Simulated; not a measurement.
**C5H15NO3Zr: a spread of methods and bases**

How do the results and run time of C5H15NO3Zr respond when the settings are drawn wide?

Method: the settings change from run to run; program: unnamed code, Gaussian basis.

### 1 The relaxed structure

The structure was relaxed beforehand with PBE0-D4 in a triple-zeta def2 set. Zr takes a core potential in def2 sets; no spin-orbit term is included.

25 atoms, charge 0, spin multiplicity 1.

Atoms are counted from 1 here; the program's logs count them from 0.

Bond lengths: C1–O2 1.384 Å, C1–H11 1.097 Å, C1–H12 1.096 Å, C1–H13 1.097 Å, O2–Zr3 1.930 Å, Zr3–O4 1.945 Å, Zr3–N5 2.049 Å, Zr3–O9 1.924 Å, O4–H14 0.951 Å, N5–C6 1.450 Å, N5–H15 1.014 Å, C6–C7 1.520 Å, C6–C8 1.523 Å, C6–H16 1.102 Å, C7–H17 1.094 Å, C7–H18 1.092 Å, C7–H19 1.096 Å, C8–H20 1.094 Å and more. Angles: O2–C1–H11 110.9°, O2–C1–H12 110.9°, O2–C1–H13 110.9°, H11–C1–H12 108.1°, H11–C1–H13 108.0°, H12–C1–H13 107.9°, C1–O2–Zr3 175.1°, O2–Zr3–O4 108.3°, O2–Zr3–N5 110.0°, O2–Zr3–O9 112.3°, O4–Zr3–N5 111.2°, O4–Zr3–O9 111.2°, N5–Zr3–O9 103.8°, Zr3–O4–H14 160.6°, Zr3–N5–C6 131.4°, Zr3–N5–H15 117.7°, C6–N5–H15 110.9°, N5–C6–C7 109.5° and more.

### 2 PBEsol/def2-TZVPP

This run has multiplicity 3, D3(BJ) dispersion.

File in.yaml:

```yaml
crystal:
  periodic: [false, false, false]
  atoms:
    - {symbol: C, position_ang: [1.112129, 2.722420, 1.709108]}
    - {symbol: O, position_ang: [1.123762, 1.594523, 0.907440]}
    - {symbol: Zr, position_ang: [1.072599, -0.059881, -0.085823]}
    - {symbol: O, position_ang: [1.657167, -1.495665, 1.088520]}
    - {symbol: N, position_ang: [-0.822336, -0.399572, -0.787391]}
    - {symbol: C, position_ang: [-2.097044, -0.484249, -0.101717]}
    - {symbol: C, position_ang: [-1.892560, -0.238306, 1.383966]}
    - {symbol: C, position_ang: [-2.771204, -1.828419, -0.341336]}
    - {symbol: O, position_ang: [2.145668, 0.014480, -1.681428]}
    - {symbol: C, position_ang: [3.162874, 0.150067, -2.614511]}
    - {symbol: H, position_ang: [1.581320, 2.518669, 2.679113]}
    - {symbol: H, position_ang: [1.657839, 3.545504, 1.233038]}
    - {symbol: H, position_ang: [0.084895, 3.061323, 1.893339]}
    - {symbol: H, position_ang: [1.690633, -2.339487, 1.526562]}
    - {symbol: H, position_ang: [-0.934003, -0.569346, -1.780631]}
    - {symbol: H, position_ang: [-2.772250, 0.301722, -0.476530]}
    - {symbol: H, position_ang: [-1.448640, 0.744870, 1.563666]}
    - {symbol: H, position_ang: [-2.840165, -0.282313, 1.924452]}
    - {symbol: H, position_ang: [-1.230711, -1.000868, 1.810537]}
    - {symbol: H, position_ang: [-2.148188, -2.636983, 0.051253]}
    - {symbol: H, position_ang: [-2.918440, -2.005602, -1.410151]}
    - {symbol: H, position_ang: [-3.750056, -1.874303, 0.144847]}
    - {symbol: H, position_ang: [3.629183, 1.139691, -2.547669]}
    - {symbol: H, position_ang: [2.767395, 0.028675, -3.629183]}
    - {symbol: H, position_ang: [3.940132, -0.606938, -2.459481]}
basis:
  gaussian: {orbitals: def2-TZVPP}
magnetization: {spin_polarized: true, initial_magnetization: 2}
hamiltonian: {xc: {name: PBEsol}, dispersion: d3bj}
output: {forces: true}
```

On the command line:

```console
> dft run in.yaml --threads 4 --pin off --events-out ev --progress --plain --max-ram 66560MiB --backend cuda --devices 0, --max-vram 37GiB
```

Log, cut to the lines that bear on the results:

```text
Functional definition: PBEsol
  name "PBEsol"
  cite "Perdew et al., Phys. Rev. Lett. 100, 136406 (2008) doi:10.1103/PhysRevLett.100.136406"
  cite "Perdew, Burke & Ernzerhof, Phys. Rev. Lett. 77, 3865 (1996) doi:10.1103/PhysRevLett.77.3865"
  parent pbesol
[...]
2705 factors; their error is unknown
[...]
mean field -14280.46075706 eV, -524.7972531779 hartree, gradient 1.2e-5 eV, S^2 2.003023; 10 other end points of the search recorded, 0 dependent functions left out
[...]
reference -14280.46085711 eV, -524.7972568546 hartree; 45, 43 occupied and 500, 502 virtual orbitals, 2705 factors
Total energy: -14280.73689385 eV, -524.8074010177 hartree
Atom 0 at     1.112129     2.722420     1.709108 Å, force     0.392848    -0.277611    -0.244909 eV/Å
Atom 1 at     1.123762     1.594523     0.907440 Å, force    -0.152217     0.568276     0.326533 eV/Å
Atom 2 at     1.072599    -0.059881    -0.085823 Å, force     1.839426    -0.057976     1.772359 eV/Å
Atom 3 at     1.657167    -1.495665     1.088520 Å, force    -0.183891     0.398652    -0.196659 eV/Å
Atom 4 at    -0.822336    -0.399572    -0.787391 Å, force    -1.802754     0.162571     0.735203 eV/Å
Atom 5 at    -2.097044    -0.484249    -0.101717 Å, force     0.983466    -0.320454     0.834154 eV/Å
Atom 6 at    -1.892560    -0.238306     1.383966 Å, force    -0.032178     0.001202    -0.114022 eV/Å
[...]
Atom 9 at     3.162874     0.150067    -2.614511 Å, force    -0.293325     0.001189     0.023798 eV/Å
Atom 10 at     1.581320     2.518669     2.679113 Å, force     0.070533    -0.059283     0.315066 eV/Å
Atom 11 at     1.657839     3.545504     1.233038 Å, force     0.138537     0.272887    -0.172444 eV/Å
Atom 12 at     0.084895     3.061323     1.893339 Å, force    -0.429973     0.047508     0.038006 eV/Å
Atom 13 at     1.690633    -2.339487     1.526562 Å, force     0.116521    -0.564398     0.287591 eV/Å
Atom 14 at    -0.934003    -0.569346    -1.780631 Å, force    -0.614094    -0.420897    -1.890472 eV/Å
Atom 15 at    -2.772250     0.301722    -0.476530 Å, force    -0.131104     0.341767    -0.516884 eV/Å
Atom 16 at    -1.448640     0.744870     1.563666 Å, force     0.199973     0.254535     0.030012 eV/Å
Atom 17 at    -2.840165    -0.282313     1.924452 Å, force    -0.496687    -0.046808     0.114991 eV/Å
Atom 18 at    -1.230711    -1.000868     1.810537 Å, force     0.165784    -0.119027     0.080946 eV/Å
Atom 19 at    -2.148188    -2.636983     0.051253 Å, force     0.195423    -0.162630     0.134971 eV/Å
Atom 20 at    -2.918440    -2.005602    -1.410151 Å, force    -0.015968    -0.053179    -0.393110 eV/Å
Atom 21 at    -3.750056    -1.874303     0.144847 Å, force    -0.191932     0.172650     0.199352 eV/Å
Atom 22 at     3.629183     1.139691    -2.547669 Å, force     0.150895     0.332285     0.040470 eV/Å
Atom 23 at     2.767395     0.028675    -3.629183 Å, force    -0.035724    -0.040440    -0.315128 eV/Å
Atom 24 at     3.940132    -0.606938    -2.459481 Å, force     0.254453    -0.279070     0.070854 eV/Å
Dipole moment:    -0.218057    -0.069290     0.216302 e Å
```

Wall time 25 s (1 × H100 (card shared with other runs) with 4 threads, shared host); peak host memory 1.6 GiB.

Largest force 2.555 eV/Å, dipole 1.51 D, ⟨S²⟩ 2.003.

### 3 B2GP-PLYP/def2-SVP

Edit in.yaml of step 2 so:

```diff
@@ -29,5 +29,4 @@
 basis:
-  gaussian: {orbitals: def2-TZVPP}
-magnetization: {spin_polarized: true, initial_magnetization: 2}
-hamiltonian: {xc: {name: PBEsol}, dispersion: d3bj}
+  gaussian: {orbitals: def2-SVP}
+hamiltonian: {xc: {name: B2GP-PLYP}}
 output: {forces: true}
```

On the command line:

```console
> dft run in.yaml --threads 4 --pin off --events-out ev --progress --plain --max-ram 66560MiB --backend cpu
```

Log, cut to the lines that bear on the results:

```text
Functional definition: B2GP-PLYP
  name "B2GP-PLYP"
  cite "Karton, Tarnopolsky, Lamère, Schatz & Martin, J. Phys. Chem. A 112, 12868 (2008) doi:10.1021/jp801805p"
  cite "Becke, Phys. Rev. A 38, 3098 (1988) doi:10.1103/PhysRevA.38.3098"
  cite "Lee, Yang & Parr, Phys. Rev. B 37, 785 (1988) doi:10.1103/PhysRevB.37.785"
[...]
2363 factors; integrals over basis functions are off by at most 1.6e-3 eV
[...]
mean field -14297.75855560 eV, -525.4329355493 hartree, gradient 5.8e-6 eV, S^2 0.000000; 0 other end points of the search recorded, 0 dependent functions left out
9 core orbitals not correlated: weight in the atoms' cores, before any rotation towards them, 1.000 or more for the frozen orbitals, at most 0.000 for the correlated occupied ones
reference -14297.75876005 eV, -525.4329430629 hartree; 35, 35 occupied and 188, 188 virtual orbitals, 2363 factors
[...]
Atom 15 at    -2.772250     0.301722    -0.476530 Å, force    -0.130919     0.108633    -0.043411 eV/Å
Atom 16 at    -1.448640     0.744870     1.563666 Å, force     0.081943     0.148926     0.028048 eV/Å
Atom 17 at    -2.840165    -0.282313     1.924452 Å, force    -0.177751    -0.001396     0.113317 eV/Å
Atom 18 at    -1.230711    -1.000868     1.810537 Å, force     0.100836    -0.115642     0.056744 eV/Å
Atom 19 at    -2.148188    -2.636983     0.051253 Å, force     0.105550    -0.137514     0.066541 eV/Å
Atom 20 at    -2.918440    -2.005602    -1.410151 Å, force    -0.026270    -0.033896    -0.190563 eV/Å
Atom 21 at    -3.750056    -1.874303     0.144847 Å, force    -0.178627    -0.019853     0.077901 eV/Å
Atom 22 at     3.629183     1.139691    -2.547669 Å, force     0.093378     0.152341    -0.010801 eV/Å
Atom 23 at     2.767395     0.028675    -3.629183 Å, force    -0.025012    -0.013263    -0.174691 eV/Å
Atom 24 at     3.940132    -0.606938    -2.459481 Å, force     0.140643    -0.112066     0.004233 eV/Å
Dipole moment:    -0.011199    -0.035785    -0.025990 e Å
```

It took 50 s on 4 threads, shared host; peak memory 1 GiB.

Largest force 0.251 eV/Å, dipole 0.22 D.

### 4 r2SCANh/def2-SVP

This run has charge +1, multiplicity 2, density fitting with def2-universal-jkfit.

Edit in.yaml of step 3 so:

```diff
@@ -29,4 +29,6 @@
 basis:
-  gaussian: {orbitals: def2-SVP}
-hamiltonian: {xc: {name: B2GP-PLYP}}
+  gaussian: {orbitals: def2-SVP, fitting: {mean_field: def2-universal-jkfit}}
+total_charge: 1
+magnetization: {spin_polarized: true, initial_magnetization: 1}
+hamiltonian: {xc: {name: r2SCANh}}
 output: {forces: true}
```

Launched as before.

Log, cut to the lines that bear on the results:

```text
Functional definition: r2SCANh
  name "r2SCANh"
  cite "Bursch, Neugebauer, Ehlert & Grimme, J. Chem. Phys. 156, 134105 (2022) doi:10.1063/5.0086040"
  cite "Furness, Kaplan, Ning, Perdew & Sun, J. Phys. Chem. Lett. 11, 8208 (2020) doi:10.1021/acs.jpclett.0c02405"
  cite "Furness, Kaplan, Ning, Perdew & Sun, J. Phys. Chem. Lett. 11, 9248 (2020) doi:10.1021/acs.jpclett.0c03077"
  parent r2scan
[...]
1208 factors; integrals over basis functions are off by at most 2.4e-1 eV
[...]
mean field -14321.97023909 eV, -526.3226985065 hartree, gradient 6.5e-5 eV, S^2 0.759934; 4 other end points of the search recorded, 0 dependent functions left out
[...]
reference -14321.97028072 eV, -526.3227000362 hartree; 44, 43 occupied and 188, 189 virtual orbitals, 1208 factors
Total energy: -14321.97028072 eV, -526.3227000362 hartree
[...]
Atom 15 at    -2.772250     0.301722    -0.476530 Å, force     0.019878     0.230071    -0.507798 eV/Å
Atom 16 at    -1.448640     0.744870     1.563666 Å, force     0.059078     0.219107     0.090381 eV/Å
Atom 17 at    -2.840165    -0.282313     1.924452 Å, force    -0.145191    -0.001621     0.059926 eV/Å
Atom 18 at    -1.230711    -1.000868     1.810537 Å, force     0.074347    -0.160956     0.115115 eV/Å
Atom 19 at    -2.148188    -2.636983     0.051253 Å, force     0.070911    -0.123198     0.116094 eV/Å
Atom 20 at    -2.918440    -2.005602    -1.410151 Å, force    -0.109681    -0.096077    -0.198516 eV/Å
Atom 21 at    -3.750056    -1.874303     0.144847 Å, force    -0.048178     0.170046     0.101479 eV/Å
Atom 22 at     3.629183     1.139691    -2.547669 Å, force     0.026604     0.150923     0.040629 eV/Å
Atom 23 at     2.767395     0.028675    -3.629183 Å, force    -0.101299    -0.031165    -0.127801 eV/Å
Atom 24 at     3.940132    -0.606938    -2.459481 Å, force     0.073822    -0.135219     0.055885 eV/Å
Dipole moment:    -0.899674    -0.190580    -0.178577 e Å
```

Run time: 52 s. Hardware: 4 threads, shared host; peak memory 1.6 GiB.

Largest force 4.839 eV/Å, ⟨S²⟩ 0.760.

### 5 rPW86-PBE/ANO-RCC-VTZP

Options: unrestricted orbitals, rVV10 dispersion.

Edit in.yaml of step 4 so:

```diff
@@ -29,6 +29,5 @@
 basis:
-  gaussian: {orbitals: def2-SVP, fitting: {mean_field: def2-universal-jkfit}}
-total_charge: 1
-magnetization: {spin_polarized: true, initial_magnetization: 1}
-hamiltonian: {xc: {name: r2SCANh}}
+  gaussian: {orbitals: ANO-RCC-VTZP}
+magnetization: {spin_polarized: true, initial_magnetization: 0}
+hamiltonian: {xc: {name: rPW86-PBE}, dispersion: rvv10}
 output: {forces: true}
```

On the command line:

```console
> dft run in.yaml --threads 4 --pin off --events-out ev --progress --plain --max-ram 66560MiB --backend cuda --devices 0, --max-vram 37GiB
```

Log, cut to the lines that bear on the results:

```text
Functional definition: rPW86-PBE+rVV10
  name "rPW86-PBE+rVV10"
  cite "Murray, Lee & Langreth, J. Chem. Theory Comput. 5, 2754 (2009) doi:10.1021/ct900365q"
  cite "Perdew, Burke & Ernzerhof, Phys. Rev. Lett. 77, 3865 (1996) doi:10.1103/PhysRevLett.77.3865"
  cite "Vydrov & Van Voorhis, J. Chem. Phys. 133, 244103 (2010) doi:10.1063/1.3521275"
  cite "Sabatini, Gorni & de Gironcoli, Phys. Rev. B 87, 041108(R) (2013) doi:10.1103/PhysRevB.87.041108"
  parent "pbe"
[...]
3386 factors; their error is unknown
[...]
mean field -111043.05132643 eV, -4080.7568685628 hartree, gradient 3.0e-5 eV, S^2 0.000000; 0 other end points of the search recorded, 0 dependent functions left out
[...]
reference -111043.05162924 eV, -4080.7568796907 hartree; 58, 58 occupied and 490, 490 virtual orbitals, 3386 factors
Total energy: -111043.05162924 eV, -4080.7568796907 hartree
Relativity: scalar
[...]
Atom 15 at    -2.772250     0.301722    -0.476530 Å, force    -0.095129     0.094554    -0.049816 eV/Å
Atom 16 at    -1.448640     0.744870     1.563666 Å, force     0.054174     0.111893     0.035164 eV/Å
Atom 17 at    -2.840165    -0.282313     1.924452 Å, force    -0.099745    -0.002052     0.068300 eV/Å
Atom 18 at    -1.230711    -1.000868     1.810537 Å, force     0.081884    -0.089369     0.057543 eV/Å
Atom 19 at    -2.148188    -2.636983     0.051253 Å, force     0.069414    -0.098192     0.043835 eV/Å
Atom 20 at    -2.918440    -2.005602    -1.410151 Å, force    -0.019611    -0.029301    -0.114567 eV/Å
Atom 21 at    -3.750056    -1.874303     0.144847 Å, force    -0.112726    -0.014691     0.051932 eV/Å
Atom 22 at     3.629183     1.139691    -2.547669 Å, force     0.060921     0.109507    -0.004615 eV/Å
Atom 23 at     2.767395     0.028675    -3.629183 Å, force    -0.031719    -0.011420    -0.118082 eV/Å
Atom 24 at     3.940132    -0.606938    -2.459481 Å, force     0.094135    -0.081055     0.005456 eV/Å
Dipole moment:    -0.038489    -0.005019    -0.045220 e Å
```

Wall time 33 s (1 × H100 (card shared with other runs) with 4 threads, shared host); peak host memory 1.9 GiB.

Largest force 0.633 eV/Å, dipole 0.29 D, ⟨S²⟩ 0.000.

### 6 B3LYP/ANO-RCC-VTZP

This run has a grid of angular degree 11, the search for lower states set to full.

Edit in.yaml of step 5 so:

```diff
@@ -29,5 +29,4 @@
 basis:
-  gaussian: {orbitals: ANO-RCC-VTZP}
-magnetization: {spin_polarized: true, initial_magnetization: 0}
-hamiltonian: {xc: {name: rPW86-PBE}, dispersion: rvv10}
-output: {forces: true}
+  gaussian: {orbitals: ANO-RCC-VTZP, final_grid: {core_spheres: 5, valence_spheres: 4, degree: 11}}
+hamiltonian: {xc: {name: B3LYP}}
+scf: {lower_state_search: full}
```

Same command.

Log, cut to the lines that bear on the results:

```text
Functional definition: B3LYP
  name "B3LYP"
  cite "Stephens, Devlin, Chabalowski & Frisch, J. Phys. Chem. 98, 11623 (1994) doi:10.1021/j100096a001"
  cite "Becke, Phys. Rev. A 38, 3098 (1988) doi:10.1103/PhysRevA.38.3098"
  cite "Lee, Yang & Parr, Phys. Rev. B 37, 785 (1988) doi:10.1103/PhysRevB.37.785"
  cite "Vosko, Wilk & Nusair, Can. J. Phys. 58, 1200 (1980) doi:10.1139/p80-159"
[...]
3514 factors; their error is unknown
[...]
mean field -110998.10043469 eV, -4079.1049537601 hartree, gradient 2.5e-5 eV, S^2 0.000000; 3 other end points of the search recorded, 0 dependent functions left out
reference -110998.10117151 eV, -4079.1049808378 hartree; 58, 58 occupied and 490, 490 virtual orbitals, 3514 factors
Total energy: -110998.10117151 eV, -4079.1049808378 hartree
Relativity: scalar
```

It took 27 s on 1 × H100 (card shared with other runs) with 4 threads, shared host; peak host memory 1.6 GiB.

### 7 LC-wPBE/ANO-RCC-VTZP

This run has charge +1, multiplicity 2, atoms shaken by 0.03 Å, relativity set to scalar.

File in.yaml:

```yaml
crystal:
  periodic: [false, false, false]
  atoms:
    - {symbol: C, position_ang: [1.147096, 2.730606, 1.661677]}
    - {symbol: O, position_ang: [1.132885, 1.603349, 0.939867]}
    - {symbol: Zr, position_ang: [1.075557, -0.033012, -0.023921]}
    - {symbol: O, position_ang: [1.723738, -1.528256, 1.100099]}
    - {symbol: N, position_ang: [-0.856358, -0.431260, -0.813398]}
    - {symbol: C, position_ang: [-2.109449, -0.466119, -0.099832]}
    - {symbol: C, position_ang: [-1.921813, -0.255289, 1.355806]}
    - {symbol: C, position_ang: [-2.799926, -1.827145, -0.353710]}
    - {symbol: O, position_ang: [2.168452, 0.009347, -1.734587]}
    - {symbol: C, position_ang: [3.148851, 0.152010, -2.606722]}
    - {symbol: H, position_ang: [1.557209, 2.570849, 2.660009]}
    - {symbol: H, position_ang: [1.617235, 3.542448, 1.198010]}
    - {symbol: H, position_ang: [0.074511, 3.009724, 1.958911]}
    - {symbol: H, position_ang: [1.687389, -2.352956, 1.537585]}
    - {symbol: H, position_ang: [-0.956332, -0.548140, -1.812373]}
    - {symbol: H, position_ang: [-2.737006, 0.272172, -0.519627]}
    - {symbol: H, position_ang: [-1.386085, 0.759588, 1.534445]}
    - {symbol: H, position_ang: [-2.813856, -0.291627, 1.898781]}
    - {symbol: H, position_ang: [-1.195862, -1.018099, 1.826590]}
    - {symbol: H, position_ang: [-2.162633, -2.632366, 0.016995]}
    - {symbol: H, position_ang: [-2.913380, -2.025841, -1.393145]}
    - {symbol: H, position_ang: [-3.750748, -1.926010, 0.213633]}
    - {symbol: H, position_ang: [3.657862, 1.175738, -2.566635]}
    - {symbol: H, position_ang: [2.800065, 0.052714, -3.648565]}
    - {symbol: H, position_ang: [3.942035, -0.499271, -2.443276]}
basis:
  gaussian: {orbitals: ANO-RCC-VTZP}
total_charge: 1
magnetization: {spin_polarized: true, initial_magnetization: 1}
hamiltonian: {xc: {name: LC-wPBE}, pseudopotentials: {relativity: scalar}}
output: {forces: true}
```

Launched as before.

Log, cut to the lines that bear on the results:

```text
Functional definition: LC-wPBE
  name "LC-wPBE"
  cite "Vydrov & Scuseria, J. Chem. Phys. 125, 234109 (2006) doi:10.1063/1.2409292"
  cite "Heyd & Scuseria, J. Chem. Phys. 120, 7274 (2004) doi:10.1063/1.1668634"
  cite "Ernzerhof & Perdew, J. Chem. Phys. 109, 3313 (1998) doi:10.1063/1.476928"
  cite "Perdew, Burke & Ernzerhof, Phys. Rev. Lett. 77, 3865 (1996) doi:10.1103/PhysRevLett.77.3865"
  parent pbe
[...]
3386 factors; their error is unknown
1302 factors; integrals over basis functions are off by at most 2.2e-5 eV
[...]
mean field -110969.42715137 eV, -4078.0512300337 hartree, gradient 4.8e-5 eV, S^2 0.755052; 0 other end points of the search recorded, 0 dependent functions left out
[...]
reference -110969.42715140 eV, -4078.0512300347 hartree; 58, 57 occupied and 490, 491 virtual orbitals, 3386 factors
Total energy: -110969.42715140 eV, -4078.0512300347 hartree
Relativity: scalar
[...]
Atom 15 at    -2.737006     0.272172    -0.519627 Å, force    -0.816099     1.138817    -0.706010 eV/Å
Atom 16 at    -1.386085     0.759588     1.534445 Å, force    -1.197047    -1.447209    -0.101538 eV/Å
Atom 17 at    -2.813856    -0.291627     1.898781 Å, force    -1.356405     0.076442     0.773748 eV/Å
Atom 18 at    -1.195862    -1.018099     1.826590 Å, force    -1.230143     0.821955    -0.810446 eV/Å
Atom 19 at    -2.162633    -2.632366     0.016995 Å, force     0.084631     0.105272     0.132096 eV/Å
Atom 20 at    -2.913380    -2.025841    -1.393145 Å, force    -0.541519    -0.009461    -0.864145 eV/Å
Atom 21 at    -3.750748    -1.926010     0.213633 Å, force     0.559678     0.429713    -0.630634 eV/Å
Atom 22 at     3.657862     1.175738    -2.566635 Å, force    -0.875111    -0.976699     0.067218 eV/Å
Atom 23 at     2.800065     0.052714    -3.648565 Å, force     0.056017    -0.139585     0.317648 eV/Å
Atom 24 at     3.942035    -0.499271    -2.443276 Å, force     1.365522    -1.651148     0.262875 eV/Å
Dipole moment:    -1.235524    -0.225480    -0.066994 e Å
```

Run time: 36 s. Hardware: 1 × H100 (card shared with other runs) with 4 threads, shared host; peak host memory 2.5 GiB.

Largest force 6.543 eV/Å, ⟨S²⟩ 0.755.

(Part 1 of 2 ends here.)

Hardware for the timed runs behind this: 4 threads (processor not recorded), plus one NVIDIA H100 GPU for 4 of the runs. Some GPUs were shared, and the program was a development build.
